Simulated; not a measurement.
# C2H5BO: a few dozen steps of dynamics

Aim: follow C2H5BO for 30 steps at constant energy (500 K) and see how far bonds stretch and how energy moves between motion and potential.

The runs use an electronic-structure code, Gaussian basis; revPBE/def2-SVP.

## (1) Structure used throughout

An earlier PBE0-D4 in a triple-zeta def2 set relaxation fixed the geometry.

SMILES `OB1CC1`, 9 atoms, charge 0, spin multiplicity 1.

Atoms are counted from 1 here; the program's logs count them from 0.

Bond lengths: O1–B2 1.341 Å, O1–H5 0.962 Å, B2–C3 1.523 Å, B2–C4 1.515 Å, C3–C4 1.575 Å, C3–H6 1.087 Å, C3–H7 1.087 Å, C4–H8 1.086 Å, C4–H9 1.086 Å. Angles: B2–O1–H5 112.9°, O1–B2–C3 150.4°, O1–B2–C4 147.1°, C3–B2–C4 62.5°, B2–C3–C4 58.5°, B2–C3–H6 121.2°, B2–C3–H7 121.2°, C4–C3–H6 116.3°, C4–C3–H7 116.3°, H6–C3–H7 112.5°, B2–C4–C3 59.0°, B2–C4–H8 121.0°, B2–C4–H9 121.0°, C3–C4–H8 116.3°, C3–C4–H9 116.3°, H8–C4–H9 112.6°.

## (2) Dynamics

Input file in.yaml:

```yaml
crystal:
  periodic: [false, false, false]
  atoms:
    - {symbol: O, position_ang: [-1.141420, 0.848522, -1.439438]}
    - {symbol: B, position_ang: [-0.413573, 0.252821, -0.483974]}
    - {symbol: C, position_ang: [0.844203, 0.180603, 0.370895]}
    - {symbol: C, position_ang: [-0.312553, -0.877309, 0.519837]}
    - {symbol: H, position_ang: [-0.708722, 1.623107, -1.810620]}
    - {symbol: H, position_ang: [1.781887, -0.186211, -0.037655]}
    - {symbol: H, position_ang: [0.992444, 0.852686, 1.211752]}
    - {symbol: H, position_ang: [-0.081924, -1.889919, 0.201294]}
    - {symbol: H, position_ang: [-0.871841, -0.850599, 1.450708]}
basis:
  gaussian: {orbitals: def2-SVP}
hamiltonian: {xc: {name: revPBE}}
md: {timestep: 0.5 fs, n_steps: 30, ensemble: nve, temperature: 500, initial_velocities: maxwell_boltzmann, seed: 363}
```

Run with:

```console
dft run in.yaml --threads 2 --pin off --events-out ev --progress --plain --max-ram 4352MiB
```

What it wrote:

```text
Functional definition: revPBE
  name "revPBE"
  cite "Zhang & Yang, Phys. Rev. Lett. 80, 890 (1998) doi:10.1103/PhysRevLett.80.890"
  cite "Perdew, Burke & Ernzerhof, Phys. Rev. Lett. 77, 3865 (1996) doi:10.1103/PhysRevLett.77.3865"
  parameter kappa = 1.245
  parameter beta = 0.06672455060314922
  exchange = pbe_x(kappa = kappa, mu = beta*pi^2/3)
  correlation = pbe_c(beta = beta)
903 factors; their error is unknown
mean field evaluation 1: about -4862.6531 eV, gradient 7.0e1 eV
mean field evaluation 2: about -4845.5195 eV, gradient 1.1e2 eV
mean field evaluation 4: about -4873.6855 eV, gradient 9.1e0 eV
mean field evaluation 8: about -4873.8541 eV, gradient 1.2e-1 eV
mean field evaluation 16: about -4873.8164 eV, gradient 6.7e-5 eV
mean field -4873.81644688 eV, -179.1094508316 hartree, gradient 6.7e-5 eV, S^2 0.000000; 0 other end points of the search recorded, 0 dependent functions left out
the calculation of the forces begins
reference -4873.81648497 eV, -179.1094522313 hartree; 15, 15 occupied and 66, 66 virtual orbitals, 903 factors
md step     0: t =     0.00 fs  T =   500.0 K  F+E_penalty+E_count = -4873.81644688 eV  E_kin = 0.452410 eV  conserved = -4873.36403689 eV  (26 SCF iters)
these checks for a lower state are left out or cut short: starts, cluster_reference, orbital_swaps, neighbouring_geometries, increment
903 factors; their error is unknown
mean field -4873.83849357 eV, -179.1102610324 hartree, gradient 7.2e-6 eV, S^2 0.000000; 0 other end points of the search recorded, 0 dependent functions left out
the calculation of the forces begins
reference -4873.83853183 eV, -179.1102624385 hartree; 15, 15 occupied and 66, 66 virtual orbitals, 903 factors
md step     1: t =     0.50 fs  T =   524.1 K  F+E_penalty+E_count = -4873.83849357 eV  E_kin = 0.474254 eV  conserved = -4873.36423995 eV  (32 SCF iters)
these checks for a lower state are left out or cut short: starts, cluster_reference, orbital_swaps, neighbouring_geometries, increment
903 factors; their error is unknown
mean field -4873.81552787 eV, -179.1094170585 hartree, gradient 7.3e-6 eV, S^2 0.000000; 0 other end points of the search recorded, 0 dependent functions left out
the calculation of the forces begins
reference -4873.81556630 eV, -179.1094184707 hartree; 15, 15 occupied and 66, 66 virtual orbitals, 903 factors
md step     2: t =     1.00 fs  T =   499.5 K  F+E_penalty+E_count = -4873.81552787 eV  E_kin = 0.451990 eV  conserved = -4873.36353789 eV  (31 SCF iters)
[... from here on, the SCF cycles and remarks between the steps are left out ...]
md step     3: t =     1.50 fs  T =   436.3 K  F+E_penalty+E_count = -4873.75710200 eV  E_kin = 0.394750 eV  conserved = -4873.36235248 eV  (32 SCF iters)
md step     4: t =     2.00 fs  T =   353.5 K  F+E_penalty+E_count = -4873.68091226 eV  E_kin = 0.319821 eV  conserved = -4873.36109096 eV  (32 SCF iters)
md step     5: t =     2.50 fs  T =   272.3 K  F+E_penalty+E_count = -4873.60642542 eV  E_kin = 0.246383 eV  conserved = -4873.36004248 eV  (33 SCF iters)
md step     6: t =     3.00 fs  T =   210.8 K  F+E_penalty+E_count = -4873.55012849 eV  E_kin = 0.190754 eV  conserved = -4873.35937451 eV  (33 SCF iters)
md step     7: t =     3.50 fs  T =   180.7 K  F+E_penalty+E_count = -4873.52263894 eV  E_kin = 0.163474 eV  conserved = -4873.35916519 eV  (31 SCF iters)
md step     8: t =     4.00 fs  T =   185.5 K  F+E_penalty+E_count = -4873.52730538 eV  E_kin = 0.167877 eV  conserved = -4873.35942809 eV  (32 SCF iters)
md step     9: t =     4.50 fs  T =   220.9 K  F+E_penalty+E_count = -4873.55996416 eV  E_kin = 0.199848 eV  conserved = -4873.36011617 eV  (33 SCF iters)
md step    10: t =     5.00 fs  T =   274.8 K  F+E_penalty+E_count = -4873.60978603 eV  E_kin = 0.248678 eV  conserved = -4873.36110845 eV  (32 SCF iters)
md step    11: t =     5.50 fs  T =   330.6 K  F+E_penalty+E_count = -4873.66136486 eV  E_kin = 0.299165 eV  conserved = -4873.36220025 eV  (32 SCF iters)
md step    12: t =     6.00 fs  T =   370.2 K  F+E_penalty+E_count = -4873.69812608 eV  E_kin = 0.335007 eV  conserved = -4873.36311883 eV  (33 SCF iters)
md step    13: t =     6.50 fs  T =   379.2 K  F+E_penalty+E_count = -4873.70670019 eV  E_kin = 0.343119 eV  conserved = -4873.36358103 eV  (31 SCF iters)
md step    14: t =     7.00 fs  T =   351.4 K  F+E_penalty+E_count = -4873.68131305 eV  E_kin = 0.317942 eV  conserved = -4873.36337113 eV  (33 SCF iters)
md step    15: t =     7.50 fs  T =   292.3 K  F+E_penalty+E_count = -4873.62693334 eV  E_kin = 0.264507 eV  conserved = -4873.36242638 eV  (32 SCF iters)
md step    16: t =     8.00 fs  T =   219.8 K  F+E_penalty+E_count = -4873.55979944 eV  E_kin = 0.198843 eV  conserved = -4873.36095650 eV  (27 SCF iters)
md step    17: t =     8.50 fs  T =   159.2 K  F+E_penalty+E_count = -4873.50360142 eV  E_kin = 0.144058 eV  conserved = -4873.35954347 eV  (32 SCF iters)
md step    18: t =     9.00 fs  T =   134.1 K  F+E_penalty+E_count = -4873.48029212 eV  E_kin = 0.121340 eV  conserved = -4873.35895182 eV  (31 SCF iters)
md step    19: t =     9.50 fs  T =   153.8 K  F+E_penalty+E_count = -4873.49876236 eV  E_kin = 0.139197 eV  conserved = -4873.35956509 eV  (31 SCF iters)
md step    20: t =    10.00 fs  T =   208.2 K  F+E_penalty+E_count = -4873.54938588 eV  E_kin = 0.188378 eV  conserved = -4873.36100831 eV  (32 SCF iters)
md step    21: t =    10.50 fs  T =   273.1 K  F+E_penalty+E_count = -4873.60955267 eV  E_kin = 0.247094 eV  conserved = -4873.36245911 eV  (32 SCF iters)
md step    22: t =    11.00 fs  T =   323.4 K  F+E_penalty+E_count = -4873.65586361 eV  E_kin = 0.292587 eV  conserved = -4873.36327660 eV  (32 SCF iters)
md step    23: t =    11.50 fs  T =   343.4 K  F+E_penalty+E_count = -4873.67405490 eV  E_kin = 0.310752 eV  conserved = -4873.36330322 eV  (32 SCF iters)
md step    24: t =    12.00 fs  T =   330.7 K  F+E_penalty+E_count = -4873.66194915 eV  E_kin = 0.299202 eV  conserved = -4873.36274710 eV  (32 SCF iters)
md step    25: t =    12.50 fs  T =   292.7 K  F+E_penalty+E_count = -4873.62674272 eV  E_kin = 0.264808 eV  conserved = -4873.36193490 eV  (32 SCF iters)
md step    26: t =    13.00 fs  T =   242.1 K  F+E_penalty+E_count = -4873.58017199 eV  E_kin = 0.219030 eV  conserved = -4873.36114152 eV  (32 SCF iters)
md step    27: t =    13.50 fs  T =   192.0 K  F+E_penalty+E_count = -4873.53422924 eV  E_kin = 0.173704 eV  conserved = -4873.36052478 eV  (33 SCF iters)
md step    28: t =    14.00 fs  T =   153.0 K  F+E_penalty+E_count = -4873.49857705 eV  E_kin = 0.138453 eV  conserved = -4873.36012402 eV  (33 SCF iters)
md step    29: t =    14.50 fs  T =   132.5 K  F+E_penalty+E_count = -4873.47976075 eV  E_kin = 0.119862 eV  conserved = -4873.35989922 eV  (32 SCF iters)
these checks for a lower state are left out or cut short: starts, cluster_reference, orbital_swaps, neighbouring_geometries, increment
903 factors; their error is unknown
mean field -4873.48163305 eV, -179.0971466501 hartree, gradient 7.4e-6 eV, S^2 0.000000; 0 other end points of the search recorded, 0 dependent functions left out
the calculation of the forces begins
reference -4873.48167190 eV, -179.0971480777 hartree; 15, 15 occupied and 66, 66 virtual orbitals, 903 factors
903 factors; their error is unknown
mean field evaluation 256: about -4873.5205 eV, gradient 1.6e-1 eV
mean field -4873.48163305 eV, -179.0971466501 hartree, gradient 2.0e-5 eV, S^2 0.000000; 1 other end points of the search recorded, 0 dependent functions left out
the calculation of the forces begins
reference -4873.48167190 eV, -179.0971480777 hartree; 15, 15 occupied and 66, 66 virtual orbitals, 903 factors
md step    30: t =    15.00 fs  T =   134.6 K  F+E_penalty+E_count = -4873.48163305 eV  E_kin = 0.121827 eV  conserved = -4873.35980571 eV  (28 SCF iters)
Total energy: -4873.48167190 eV, -179.0971480777 hartree
Atom 0 at    -1.141972     0.833594    -1.479548 Å, force     0.441344    -1.101055     1.304818 eV/Å
Atom 1 at    -0.407405     0.278448    -0.430197 Å, force    -1.701743     1.100349    -1.330834 eV/Å
Atom 2 at     0.869337     0.222544     0.380373 Å, force     1.686806    -0.935253     0.090892 eV/Å
Atom 3 at    -0.359513    -0.908747     0.508850 Å, force     0.536229    -0.945079     2.031772 eV/Å
Atom 4 at    -0.744130     1.659188    -1.770701 Å, force     0.364702     0.610762    -0.295785 eV/Å
Atom 5 at     1.793967    -0.130529    -0.252073 Å, force    -1.284121     0.448306     1.001518 eV/Å
Atom 6 at     1.211787     0.735470     1.334053 Å, force    -0.494131    -0.331064    -0.889753 eV/Å
Atom 7 at    -0.120581    -1.977312     0.171100 Å, force    -0.292045     1.088313     0.338692 eV/Å
Atom 8 at    -0.826524    -0.900796     1.610994 Å, force     0.742960     0.064721    -2.251321 eV/Å
Dipole moment:     0.206929     0.231083    -0.028029 e Å
```

Wall time 13 s (2 threads of AMD EPYC 9B45, shared host).

## (3) The trajectory

Every 2 steps, with energies from the start:

```tsv
time (fs)	T (K)	potential (meV)	conserved (meV)	C4–H9 (Å)
0.0	500	0.0	0.00	1.086
1.0	500	0.9	0.50	1.137
2.0	353	135.5	2.95	1.179
3.0	211	266.3	4.66	1.202
4.0	186	289.1	4.61	1.201
5.0	275	206.7	2.93	1.176
6.0	370	118.3	0.92	1.133
7.0	351	135.1	0.67	1.081
8.0	220	256.6	3.08	1.038
9.0	134	336.2	5.09	1.022
10.0	208	267.1	3.03	1.039
11.0	323	160.6	0.76	1.083
12.0	331	154.5	1.29	1.134
13.0	242	236.3	2.90	1.176
14.0	153	317.9	3.91	1.198
15.0	135	334.8	4.23	1.197
```

Positions (Å) and forces (eV/Å) at 15.0 fs:

```xyz
9

O    -1.142    0.834   -1.480    0.441   -1.101    1.305
B    -0.407    0.278   -0.430   -1.702    1.100   -1.331
C     0.869    0.223    0.380    1.687   -0.935    0.091
C    -0.360   -0.909    0.509    0.536   -0.945    2.032
H    -0.744    1.659   -1.771    0.365    0.611   -0.296
H     1.794   -0.131   -0.252   -1.284    0.448    1.002
H     1.212    0.735    1.334   -0.494   -0.331   -0.890
H    -0.121   -1.977    0.171   -0.292    1.088    0.339
H    -0.827   -0.901    1.611    0.743    0.065   -2.251
```

## (4) What came out

| quantity | value |
| --- | --- |
| length | 30 steps of 0.5 fs |
| temperature, first and last frame | 500, 135 K |
| temperature, second half | mean 224 K, from 132 to 343 K |
| swing of the potential | 359 meV |
| largest change of the conserved energy | 5.09 meV |
| range of C4–H9 | 1.022 to 1.204 Å |

What this shows: The temperature starts at 500 K and ranges from 132 to 524 K; in so small a system it swings widely. The conserved energy moves by 5.09 meV, 1.4 % of the potential's swing, so the step is short enough for this stretch. C4–H9 swings most, by 0.18 Å; no bond breaks. A run of 15 fs gives no averages.
